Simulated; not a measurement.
**V3As: a relaxation**

Aim: relax the cell and atoms of V3As.

Computed with an electronic-structure code (DFT PBE, scalar-relativistic, plane waves, PAW, unless a step's input says otherwise).

### 1 The system as given

Symmetry: Pm-3n, No. 223, cubic system. Conventional cell: a = 4.711 Å, b = 4.711 Å, c = 4.711 Å, α = 90.00°, β = 90.00°, γ = 90.00°. V (site symmetry -4m2) has 2 V at 2.36 Å and 4 As at 2.63 Å as nearest neighbours. Around As (site symmetry m-3) lie 12 V at 2.63 Å.

As a file:

```xyz
8
Lattice="4.7109 0.0000 0.0000 0.0000 4.7109 0.0000 0.0000 0.0000 4.7109" Properties=species:S:1:pos:R:3 pbc="T T T"
V     2.3554    1.1777    0.0000
V     2.3554    3.5331    0.0000
V     1.1777    0.0000    2.3554
V     3.5331    0.0000    2.3554
V     0.0000    2.3554    1.1777
V     0.0000    2.3554    3.5331
As    2.3554    2.3554    2.3554
As    0.0000    0.0000    0.0000
```

The structure comes from the Materials Project (structure only).

### 2 Quick check of gap, pressure and forces

input.yaml reads:

```yaml
crystal:
  lattice:
    - [4.71085568, 0.0, 0.0]
    - [0.0, 4.71085568, 0.0]
    - [0.0, 0.0, 4.71085568]
  atoms:
    - { symbol: V, position: [0.5, 0.25, 0.0], spin: 2.0 }
    - { symbol: V, position: [0.5, 0.75, 0.0], spin: 2.0 }
    - { symbol: V, position: [0.25, 0.0, 0.5], spin: 2.0 }
    - { symbol: V, position: [0.75, 0.0, 0.5], spin: 2.0 }
    - { symbol: V, position: [0.0, 0.5, 0.25], spin: 2.0 }
    - { symbol: V, position: [0.0, 0.5, 0.75], spin: 2.0 }
    - { symbol: As, position: [0.5, 0.5, 0.5] }
    - { symbol: As, position: [0.0, 0.0, 0.0] }
basis:
  ecutwfc: 420
kpoints:
  mp_grid: { grid: [4, 4, 4] }
hamiltonian:
  xc: pbe
scf:
  occupations: { method: gaussian, width: 0.1 }
  lower_state_search: "off"
output:
  forces: true
  stress: true
  eigenvalues: true
  populations: true
magnetization:
  spin_polarized: true
```

Started as:

```bash
$ dft run input.yaml --threads 2 --pin off --max-ram 5120MiB --backend cpu --events-out ev --progress --plain --runs-dir out
```

Standard output (excerpt; [...] marks lines left out):

```text
[...]
SCF converged after 17 iterations
Magnetization: -0.0000 μB (54.0000 up, 54.0000 down)
Absolute magnetization: 0.0000 μB (∫|ρ↑−ρ↓|, with the PAW one-centre terms)
Spin contamination: 0.0000 ħ² per cell (⟨S²⟩ above its minimum at these occupations)
[...]
Free energy (F): -27190.359889 eV
[...]
E sigma→0 (E₀):  -27190.357030 eV
Entropy (-TS):   -0.005718 eV (-0.715 meV/atom)
Fermi energy:    18.024795 eV
[...]
--- Forces (eV/Å), atoms counted from 1 ---
  atom   1  V     -0.00000000    -0.00000000     0.00000000
  atom   2  V      0.00000000    -0.00000000    -0.00000000
  atom   3  V     -0.00000000    -0.00000000     0.00000000
  atom   4  V     -0.00000000     0.00000000     0.00000000
  atom   5  V     -0.00000000    -0.00000000    -0.00000000
  atom   6  V     -0.00000000    -0.00000000    -0.00000000
  atom   7  As     0.00000000     0.00000000    -0.00000000
  atom   8  As     0.00000000    -0.00000000    -0.00000000
[...]
--- Stress (GPa, compression-positive) ---
        2.323958       0.000000       0.000000
        0.000000       2.323958       0.000000
        0.000000       0.000000       2.323958
  P = ⅓ Tr σ = 2.3240 GPa (23.240 kbar)
--- Band table (eV; the first three rows and the last of 20) ---
[...]
--- Löwdin populations: 8 sites ---
  site symbol       q [e]    m [muB]
     0      V     12.7252    -0.0000
     1      V     12.7252    -0.0000
     2      V     12.7252    -0.0000
     3      V     12.7252    -0.0000
     4      V     12.7252    -0.0000
     5      V     12.7252    -0.0000
     6     As     15.3515     0.0000
     7     As     15.3515     0.0000
  spilling = 0.008760 (of n_electrons = 108.000000)
```

Run time: 10 s. Hardware: 2 threads of Arm Neoverse V1, shared host; peak memory 0.5 GiB.

Site by site:

```
atom  Löwdin electrons
  V1             12.73
  V2             12.73
  V3             12.73
  V4             12.73
  V5             12.73
  V6             12.73
 As7             15.35
 As8             15.35
```

The Löwdin counts miss 0.94 of the 108 electrons, which the atomic orbitals do not span, so they are no charges.

Read-out: pressure 2.3 GPa, largest force 0.00 eV/Å, gap on this mesh none (metal). By this gap the next run takes a mesh of 8×8×8.

### 3 The relaxation

input.yaml reads:

```yaml
crystal:
  lattice:
    - [4.71085568, 0.0, 0.0]
    - [0.0, 4.71085568, 0.0]
    - [0.0, 0.0, 4.71085568]
  atoms:
    - { symbol: V, position: [0.5, 0.25, 0.0] }
    - { symbol: V, position: [0.5, 0.75, 0.0] }
    - { symbol: V, position: [0.25, 0.0, 0.5] }
    - { symbol: V, position: [0.75, 0.0, 0.5] }
    - { symbol: V, position: [0.0, 0.5, 0.25] }
    - { symbol: V, position: [0.0, 0.5, 0.75] }
    - { symbol: As, position: [0.5, 0.5, 0.5] }
    - { symbol: As, position: [0.0, 0.0, 0.0] }
basis:
  ecutwfc: 420
kpoints:
  mp_grid: { grid: [8, 8, 8] }
hamiltonian:
  xc: pbe
scf:
  occupations: { method: gaussian, width: 0.1 }
output:
  forces: true
  stress: true
  eigenvalues: true
relax:
  adjacent_minimum: "off"
  f_tol: 0.005
  max_steps: 80
  cell: { stress_tol: 0.05 }
```

Started as:

```bash
$ dft run input.yaml --threads 2 --pin off --max-ram 5120MiB --backend cpu --events-out ev --progress --plain --runs-dir out
```

Standard output:

```text
Warning: RAYON_NUM_THREADS=2 ignored (pool sized by the plan → 2); use --threads N
Engine: dft, aarch64-unknown-linux-gnu
Pseudopotentials: kind: paw
Pseudopotential: V, paw, valence charge 13, recommended cutoff 420 eV (normal), V.paw
Pseudopotential: As, paw, valence charge 15, recommended cutoff 420 eV (normal), As.paw
Functional definition: PBE
  parameter kappa = 0.804
  parameter beta = 0.06672455060314922
  exchange = pbe_x(kappa = kappa, mu = beta*pi^2/3)
  correlation = pbe_c(beta = beta)
Crystal: 8 atoms, lattice volume = 104.544 Å³
Basis set: ecut = 420 eV, 2007 PW (Γ), exchange–correlation on 64×64×64 points (8 copies of the dense FFT grid, shifted against one another)
Bands: 65, of which v1, the nominal top of the filled ones, is band 54 counted from 1 (53 counted from 0)
Symmetry: 48 space group operations
Space group: Pm-3n (ITA 223), of the structure as read, at distance tolerance 4.7e-5 Å
k-points: 35 of 512
Non-local potential: V, projectors of the file, l = 0: 3, l = 1: 2, l = 2: 3, l = 3: 1
Non-local potential: As, projectors of the file, l = 0: 2, l = 1: 2, l = 2: 3, l = 3: 1
PAW form: soft (Blöchl's): semilocal exchange-correlation on the pseudo side does not see the compensation charge
PAW one-centre angular grid: V, 590 points (default); XC on 64 Gauss nodes
PAW one-centre angular grid: As, 590 points (default); XC on 64 Gauss nodes
Initial density: superposition of atomic densities (neutral atoms: chi_scale 0, normalization atom), corrected by the library's trained network
Initial wavefunctions: pseudopotential atomic-orbital guess
Functional: x = pbe(κ = 0.804, μ = 0.2195149727645171), c = pbe(β = 0.06672455060314922)
SCF iter   1: F=—  HF=-27190.354278 eV  |F-HF|=—  |Δ(HF+E_count)|=         —  Δρ=4.26e-3  dr2=1.37e-2  ethr=1.77e-3  ⟨swp⟩=5.3  Hψ=7242  notcnv=0
preconditioner: auto → Kerker (q_TF=auto, 2.743 Å⁻¹)  [metal: Δε(μ)=0.038 eV  Ē_g=5.047 eV  σ=0.100 eV  W_gap=0.20  n_scr=32 (ndim 8)  ℏωp=23.0 eV  f_vac=0.000  D(μ)=4.11/eV (n_scr^D=32)]
SCF iter   2: F=—  HF=-27190.351789 eV  |F-HF|=—  |Δ(HF+E_count)|=   2.49e-3  Δρ=2.39e-3  dr2=4.70e-3  ethr=1.27e-5  ⟨swp⟩=2.0  Hψ=2977  notcnv=0
SCF iter   3: F=—  HF=-27190.350793 eV  |F-HF|=—  |Δ(HF+E_count)|=   9.96e-4  Δρ=5.41e-4  dr2=2.42e-4  ethr=4.35e-6  ⟨swp⟩=2.0  Hψ=2624  notcnv=0
SCF iter   4: F=—  HF=-27190.350748 eV  |F-HF|=—  |Δ(HF+E_count)|=   4.54e-5  Δρ=1.56e-4  dr2=2.24e-5  ethr=2.24e-7  ⟨swp⟩=2.0  Hψ=3209  notcnv=0
SCF iter   5: F=—  HF=-27190.351396 eV  |F-HF|=—  |Δ(HF+E_count)|=   6.48e-4  Δρ=5.46e-5  dr2=2.17e-6  ethr=2.07e-8  ⟨swp⟩=2.0  Hψ=3173  notcnv=0
SCF iter   6: F=—  HF=-27190.351395 eV  |F-HF|=—  |Δ(HF+E_count)|=   9.55e-7  Δρ=1.72e-5  dr2=2.61e-7  ethr=2.00e-9  ⟨swp⟩=2.1  Hψ=2930  notcnv=0
SCF iter   7: F=-27190.351395 eV  HF=-27190.351395 eV  |F-HF|=1.25e-8  |Δ(HF+E_count)|=   4.09e-8  Δρ=9.68e-6  dr2=5.39e-8  ethr=9.26e-11  ⟨swp⟩=7.9  Hψ=8550  notcnv=0
SCF 1 converged in 7 iterations: F = -27190.351395 eV  dr2 = 5.39e-8
relax step   1: F+E_penalty+E_count = -27190.35139464 eV  Δ(F+E_penalty+E_count) = +0.000e0 eV  max|allowed force component| = 2.978e-17 eV/Å  Δτ_max = 0.0000 Å  P = +2.401 GPa  Ω = 104.544 Å³  (7 SCF iters, dr2 threshold 1.00e-7 eV, accepted)
Crystal: 8 atoms, lattice volume = 105.893 Å³
Basis set: ecut = 420 eV, 2103 PW (Γ), exchange–correlation on 64×64×64 points (8 copies of the dense FFT grid, shifted against one another)
Initial density: handed on by an earlier stage of this run
Initial wavefunctions: those handed on with the density
iter 1 solved again at ethr=1.11e-6 eV; its pass at ethr=3.10e-3 eV (dr2=1.20e-3 eV) is discarded
SCF iter   1: F=—  HF=-27190.359732 eV  |F-HF|=—  |Δ(HF+E_count)|=         —  Δρ=8.21e-4  dr2=1.19e-3  ethr=1.11e-6  ⟨swp⟩=1.3  Hψ=10221  notcnv=0
preconditioner: auto → Kerker (q_TF=auto, 2.737 Å⁻¹)  [metal: Δε(μ)=0.037 eV  Ē_g=4.985 eV  σ=0.100 eV  W_gap=0.20  n_scr=32 (ndim 8)  ℏωp=22.8 eV  f_vac=0.000  D(μ)=4.27/eV (n_scr^D=32)]
SCF iter   2: F=—  HF=-27190.359564 eV  |F-HF|=—  |Δ(HF+E_count)|=   1.68e-4  Δρ=5.06e-4  dr2=4.91e-4  ethr=1.10e-6  ⟨swp⟩=2.0  Hψ=2515  notcnv=0
SCF iter   3: F=—  HF=-27190.360076 eV  |F-HF|=—  |Δ(HF+E_count)|=   5.12e-4  Δρ=9.40e-5  dr2=1.18e-5  ethr=4.55e-7  ⟨swp⟩=2.0  Hψ=3316  notcnv=0
SCF iter   4: F=—  HF=-27190.360068 eV  |F-HF|=—  |Δ(HF+E_count)|=   7.52e-6  Δρ=4.70e-5  dr2=9.39e-7  ethr=1.09e-8  ⟨swp⟩=2.0  Hψ=3318  notcnv=0
iter 5 did not close the SCF: its close was put off for the readings that it lacked (scf_convergence_deferred on its scf_iter line)
SCF iter   5: F=-27190.360068 eV  HF=-27190.360068 eV  |F-HF|=2.99e-8  |Δ(HF+E_count)|=   3.46e-7  Δρ=6.93e-6  dr2=5.04e-8  ethr=8.70e-10  ⟨swp⟩=2.0  Hψ=4174  notcnv=0
SCF iter   6: F=-27190.360068 eV  HF=-27190.360068 eV  |F-HF|=2.41e-9  |Δ(HF+E_count)|=   1.79e-8  Δρ=1.99e-6  dr2=3.39e-9  ethr=4.67e-11  ⟨swp⟩=1.9  Hψ=6010  notcnv=0
SCF 2 converged in 6 iterations: F = -27190.360068 eV  dr2 = 3.39e-9
relax step   2: F+E_penalty+E_count = -27190.36006834 eV  Δ(F+E_penalty+E_count) = -8.674e-3 eV  max|allowed force component| = 7.777e-17 eV/Å  Δτ_max = 0.0000 Å  P = -0.135 GPa  Ω = 105.893 Å³  energy of the carried Pulay correction = -7.474e-4 eV  (6 SCF iters, dr2 threshold 8.00e-7 eV, accepted)
Crystal: 8 atoms, lattice volume = 105.820 Å³
iter 1 solved again at ethr=3.51e-9 eV; its pass at ethr=3.10e-3 eV (dr2=3.79e-6 eV) is discarded
SCF iter   1: F=—  HF=-27190.359470 eV  |F-HF|=—  |Δ(HF+E_count)|=         —  Δρ=4.42e-5  dr2=3.40e-6  ethr=3.51e-9  ⟨swp⟩=2.0  Hψ=10017  notcnv=0
preconditioner: auto → Kerker (q_TF=auto, 2.738 Å⁻¹)  [metal: Δε(μ)=0.037 eV  Ē_g=4.985 eV  σ=0.100 eV  W_gap=0.20  n_scr=32 (ndim 8)  ℏωp=22.8 eV  f_vac=0.000  D(μ)=4.26/eV (n_scr^D=32)]
SCF iter   2: F=—  HF=-27190.360140 eV  |F-HF|=—  |Δ(HF+E_count)|=   6.69e-4  Δρ=2.70e-5  dr2=1.39e-6  ethr=3.15e-9  ⟨swp⟩=2.0  Hψ=2543  notcnv=0
SCF iter   3: F=—  HF=-27190.360139 eV  |F-HF|=—  |Δ(HF+E_count)|=   4.31e-7  Δρ=5.23e-6  dr2=3.59e-8  ethr=1.29e-9  ⟨swp⟩=2.0  Hψ=3313  notcnv=0
iter 4 did not close the SCF: its close was put off for the readings that it lacked (scf_convergence_deferred on its scf_iter line)
SCF iter   4: F=-27190.360139 eV  HF=-27190.360139 eV  |F-HF|=1.38e-10  |Δ(HF+E_count)|=   2.55e-8  Δρ=2.67e-6  dr2=3.11e-9  ethr=3.32e-11  ⟨swp⟩=2.0  Hψ=3318  notcnv=0
iter 5 did not close the SCF: its close was put off for the readings that it lacked (scf_convergence_deferred on its scf_iter line)
SCF iter   5: F=-27190.360139 eV  HF=-27190.360139 eV  |F-HF|=1.02e-10  |Δ(HF+E_count)|=  8.77e-10  Δρ=3.70e-7  dr2=1.37e-10  ethr=2.88e-12  ⟨swp⟩=2.0  Hψ=4174  notcnv=0
SCF iter   6: F=-27190.360139 eV  HF=-27190.360139 eV  |F-HF|=1.46e-11  |Δ(HF+E_count)|=  5.46e-11  Δρ=1.75e-7  dr2=2.56e-11  ethr=1.00e-12  ⟨swp⟩=1.1  Hψ=4825  notcnv=0
SCF 3 converged in 6 iterations: F = -27190.360139 eV  dr2 = 2.56e-11
relax step   3: F+E_penalty+E_count = -27190.36013935 eV  Δ(F+E_penalty+E_count) = -7.101e-5 eV  max|allowed force component| = 6.418e-17 eV/Å  Δτ_max = 0.0000 Å  P = -0.003 GPa  Ω = 105.820 Å³  energy of the carried Pulay correction = -7.074e-4 eV  (6 SCF iters, dr2 threshold 4.53e-8 eV, accepted)
Initial wavefunctions: pseudopotential atomic-orbital guess (no wavefunctions were taken with the density)
iter 1 solved again at ethr=1.76e-7 eV; its pass at ethr=3.10e-3 eV (dr2=1.90e-4 eV) is discarded
SCF iter   1: F=—  HF=-27190.360217 eV  |F-HF|=—  |Δ(HF+E_count)|=         —  Δρ=4.78e-5  dr2=1.07e-7  ethr=1.76e-7  ⟨swp⟩=3.1  Hψ=12538  notcnv=0
eigensolver tolerance schedule: the retry pair's looser diagonalisation over-reported the residual by 1768.60 of it (diagonalisation noise at 0.11 of the residual, at the tolerance the schedule requests for it); recorded, not acted on — ethr = c·dr2/N_el stays at c = 1.0e-1
SCF iter   2: F=—  HF=-27190.360887 eV  |F-HF|=—  |Δ(HF+E_count)|=   6.71e-4  Δρ=2.54e-5  dr2=6.68e-8  ethr=9.93e-11  ⟨swp⟩=2.0  Hψ=4180  notcnv=0
SCF iter   3: F=—  HF=-27190.360888 eV  |F-HF|=—  |Δ(HF+E_count)|=   9.11e-7  Δρ=5.41e-6  dr2=3.40e-9  ethr=6.19e-11  ⟨swp⟩=2.1  Hψ=2649  notcnv=0
SCF iter   4: F=—  HF=-27190.360888 eV  |F-HF|=—  |Δ(HF+E_count)|=   3.47e-8  Δρ=6.97e-7  dr2=2.98e-10  ethr=3.15e-12  ⟨swp⟩=2.0  Hψ=3334  notcnv=0
SCF iter   5: F=—  HF=-27190.360888 eV  |F-HF|=—  |Δ(HF+E_count)|=  4.44e-10  Δρ=2.01e-7  dr2=1.69e-11  ethr=1.00e-12  ⟨swp⟩=2.0  Hψ=3331  notcnv=0
SCF iter   6: F=-27190.360888 eV  HF=-27190.360888 eV  |F-HF|=0.00e0  |Δ(HF+E_count)|=  2.91e-11  Δρ=1.07e-7  dr2=6.96e-12  ethr=1.00e-12  ⟨swp⟩=4.1  Hψ=6642  notcnv=0
SCF 4 converged in 6 iterations: F = -27190.360888 eV  dr2 = 6.96e-12
relax step   4: F+E_penalty+E_count = -27190.36088841 eV  Δ(F+E_penalty+E_count) = -7.491e-4 eV  max|allowed force component| = 4.106e-17 eV/Å  Δτ_max = 0.0000 Å  P = -0.004 GPa  Ω = 105.820 Å³  stress off target by 3.56e-3 GPa  SCF on the basis re-selected at this cell (its energy is not comparable with the rows above)  (6 SCF iters)
basis re-selected at this cell: Δ(F+E_penalty+E_count) = -7.491e-4 eV, ΔP = -0.001 GPa vs the last step (what re-selecting the basis moved, of the pressure what is left beyond the Pulay correction that the steps carried, after the strain that the cell walked since its last selection, with what the two solves' SCF thresholds leave and, on support functions, any second-order correction that the steps lacked; it is no measure of the basis error at this ecutwfc). This SCF's stress stands 3.56e-3 GPa from its target on what of the cell is left free (relax.cell.stress_tol is 5.00e-2 GPa) and its largest allowed force component is 4.11e-17 eV/Å (relax.f_tol is 5.00e-3 eV/Å): within both
SCF converged after 6 iterations
Free energy (F): -27190.360888 eV
Harris-Foulkes:  -27190.360888 eV  (|F-HF|=0.00e0)
Internal energy: -27190.339583 eV  (E = F + TS)
E sigma→0 (E₀):  -27190.350236 eV
Entropy (-TS):   -0.021305 eV (-2.663 meV/atom)
Fermi energy:    17.736165 eV
--- Per-component energies (eV) ---
  E_band       = -1056.829003
  E_kinetic    = 2240.408280
  E_local      = -7612.485459  (includes V_loc(G=0)·N_el)
  E_nonlocal   = -1607.147276
  E_hartree    = 3910.378003
  E_xc         = -946.569623
  E_vxc        = -1158.714549  (∫ρ·V_xc dr)
  E_paw        = -10357.247510  (= ΣΔE_a)
  E_vpaw       = -739.647543  (= ΣTr[D̂ρ^β])
  E_aug_tail   = 0.001501  (compensation charges beyond the density's cutoff)
  E_ewald      = -12817.677500
  E_smearing   = -0.021305  (= −TS)
  E_closure    = 0.000000  (closes the sum)
  Σ components = -27190.360888   (vs F -27190.360888, Δ=0.00e0)
--- Forces (eV/Å), atoms counted from 1 ---
  atom   1  V      0.00000000    -0.00000000    -0.00000000
  atom   2  V     -0.00000000    -0.00000000     0.00000000
  atom   3  V      0.00000000     0.00000000     0.00000000
  atom   4  V     -0.00000000    -0.00000000    -0.00000000
  atom   5  V      0.00000000    -0.00000000    -0.00000000
  atom   6  V     -0.00000000     0.00000000     0.00000000
  atom   7  As    -0.00000000    -0.00000000     0.00000000
  atom   8  As     0.00000000    -0.00000000     0.00000000
  max |Σ_I F_I| component: 1.97e-17 eV/Å
--- Stress (GPa, compression-positive) ---
       -0.003563      -0.000000      -0.000000
       -0.000000      -0.003563      -0.000000
       -0.000000      -0.000000      -0.003563
  P = ⅓ Tr σ = -0.0036 GPa (-0.036 kbar)
--- Band table (eV; the first three rows and the last of 35) ---
  k-point 0: bands = ["-46.1430", "-46.0703", "-46.0703", "-45.8673", "-45.8673", "-45.8673", "-20.6110", "-20.6110", "-20.4897", "-20.0908", "-20.0908", "-20.0908", "-19.8218", "-19.8218", "-19.8218", "-19.7986", "-19.7986", "-19.7986", "-19.7326", "-19.7326", "-19.7326", "-19.2385", "-19.2385", "-19.2385", "-18.2397", "-18.2397", "-18.2322", "-18.2322", "-18.2251", "-18.2251", "-18.2251", "-18.2220", "-18.2220", "-18.2220", "4.8000", "6.1104", "12.8267", "12.8267", "12.8267", "13.4490", "13.4490", "13.4490", "15.0155", "15.0155", "15.5496", "15.5496", "15.5496", "15.6520", "16.5536", "16.9396", "16.9396", "16.9396", "17.5270", "17.5270", "18.7920", "19.5065", "19.5065", "19.5065", "20.1656", "20.1656", "20.4001", "20.4001", "20.4001", "20.4391", "20.4391"]
  k-point 1: bands = ["-46.1385", "-46.0724", "-46.0645", "-45.8759", "-45.8673", "-45.8673", "-20.6089", "-20.5856", "-20.4722", "-20.0899", "-20.0899", "-20.0782", "-19.8371", "-19.8371", "-19.8184", "-19.8099", "-19.7798", "-19.7798", "-19.7360", "-19.7358", "-19.7358", "-19.2920", "-19.2388", "-19.2388", "-18.2393", "-18.2387", "-18.2322", "-18.2320", "-18.2257", "-18.2257", "-18.2250", "-18.2226", "-18.2226", "-18.2221", "4.8696", "6.0873", "12.7389", "12.8568", "12.8568", "13.1831", "13.4681", "13.4681", "14.9405", "15.2103", "15.5801", "15.5801", "15.6790", "15.7757", "16.5775", "16.9367", "16.9367", "16.9388", "17.5350", "17.5467", "19.0233", "19.3442", "19.4602", "19.4602", "20.0339", "20.0887", "20.1686", "20.3180", "20.3180", "20.3755", "20.4099"]
  k-point 2: bands = ["-46.1271", "-46.0784", "-46.0464", "-45.9002", "-45.8673", "-45.8673", "-20.6029", "-20.5643", "-20.3685", "-20.0878", "-20.0878", "-20.0440", "-19.8525", "-19.8525", "-19.8416", "-19.8088", "-19.7580", "-19.7580", "-19.7456", "-19.7417", "-19.7417", "-19.4429", "-19.2394", "-19.2394", "-18.2384", "-18.2366", "-18.2321", "-18.2315", "-18.2278", "-18.2278", "-18.2247", "-18.2234", "-18.2234", "-18.2225", "5.0630", "6.0088", "12.4840", "12.6876", "12.9152", "12.9152", "13.5407", "13.5407", "15.0330", "15.6589", "15.6607", "15.6607", "15.8712", "15.9944", "16.6435", "16.8892", "16.8892", "16.9293", "17.4945", "17.5116", "18.7518", "19.3682", "19.3682", "19.5989", "19.8506", "19.9392", "20.0514", "20.0988", "20.0988", "20.2156", "20.2515"]
  k-point 34: bands = ["-45.9821", "-45.9821", "-45.9821", "-45.9821", "-45.9821", "-45.9821", "-20.0421", "-20.0421", "-19.9805", "-19.9805", "-19.9805", "-19.9805", "-19.9805", "-19.9805", "-19.7968", "-19.7968", "-19.7968", "-19.7968", "-19.7968", "-19.7968", "-19.7809", "-19.7809", "-19.7809", "-19.7809", "-18.2315", "-18.2315", "-18.2315", "-18.2315", "-18.2315", "-18.2315", "-18.2289", "-18.2289", "-18.2289", "-18.2289", "6.0359", "6.0359", "12.7387", "12.7387", "12.7387", "12.7387", "12.7387", "12.7387", "16.2719", "16.2719", "16.2719", "16.2719", "16.2719", "16.2719", "17.5369", "17.5369", "17.5369", "17.5369", "17.5369", "17.5369", "17.5694", "17.5694", "17.5694", "17.5694", "19.5506", "19.5506", "19.5506", "19.5506", "19.5506", "19.5506", "20.0604"]
--- Relaxed structure (3 steps of the walk, 3 accepted, 1 SCFs on fresh bases) ---
  F+E_penalty+E_count = -27190.36088841 eV   max|allowed force component| = 4.106e-17 eV/Å   (the final SCF, on the basis selected at the relaxed cell)
  cell:  # Å, volume = 105.8203 Å³
    - [4.729947326364712, -3.1296361596292583e-34, -1.925929944387236e-34]
    - [-3.1296361596292583e-34, 4.729947326364712, -1.2839532962581574e-34]
    - [-1.925929944387236e-34, -1.2839532962581574e-34, 4.729947326364712]
  atoms:
    - { symbol: V, position: [0.5, 0.25, 4.790953718155064e-36] }
    - { symbol: V, position: [0.5, 0.75, -2.022847125443251e-36] }
    - { symbol: V, position: [0.25, 2.7601216698482256e-35, 0.5] }
    - { symbol: V, position: [0.75, -5.586784363559716e-35, 0.5] }
    - { symbol: V, position: [1.519131574798336e-35, 0.5, 0.25] }
    - { symbol: V, position: [1.6894765958882936e-35, 0.5, 0.75] }
    - { symbol: As, position: [0.5, 0.5, 0.5] }
    - { symbol: As, position: [-1.2915612731859703e-35, 4.391707574975479e-36, 3.513366059980382e-36] }
```

Wall time 30 s (2 threads of Arm Neoverse V1, shared host); peak memory 0.55 GiB.

The steps of the relaxation:

| step | energy from step 1 (eV/cell) | largest force component (eV/Å) | pressure (GPa) | volume (Å³) |
| --- | --- | --- | --- | --- |
| 1 | 0.0000 | 0.0000 | 2.40 | 104.54 |
| 2 | -0.0087 | 0.0000 | -0.13 | 105.89 |
| 3 | -0.0087 | 0.0000 | 0.00 | 105.82 |
| 4 | -0.0095 | 0.0000 | 0.00 | 105.82 |

Step 1 is the start. Step 4 repeats the geometry before it on a plane-wave basis chosen anew for that cell, so its energy need not be comparable with the rows above.

|  | before | after | change |
| --- | --- | --- | --- |
| a (Å) | 4.711 | 4.730 | +0.4 % |
| b (Å) | 4.711 | 4.730 | +0.4 % |
| c (Å) | 4.711 | 4.730 | +0.4 % |
| volume (Å³/atom) | 13.07 | 13.23 | +1.2 % |
| shortest distance (Å) | 2.355 | 2.365 | +0.4 % |
| space group (0.01 Å) | Pm-3n | Pm-3n | same |

Forces and stress were held to the start's 48 operations: a distortion of lower symmetry was not tested.

[end of part 1 of 2]
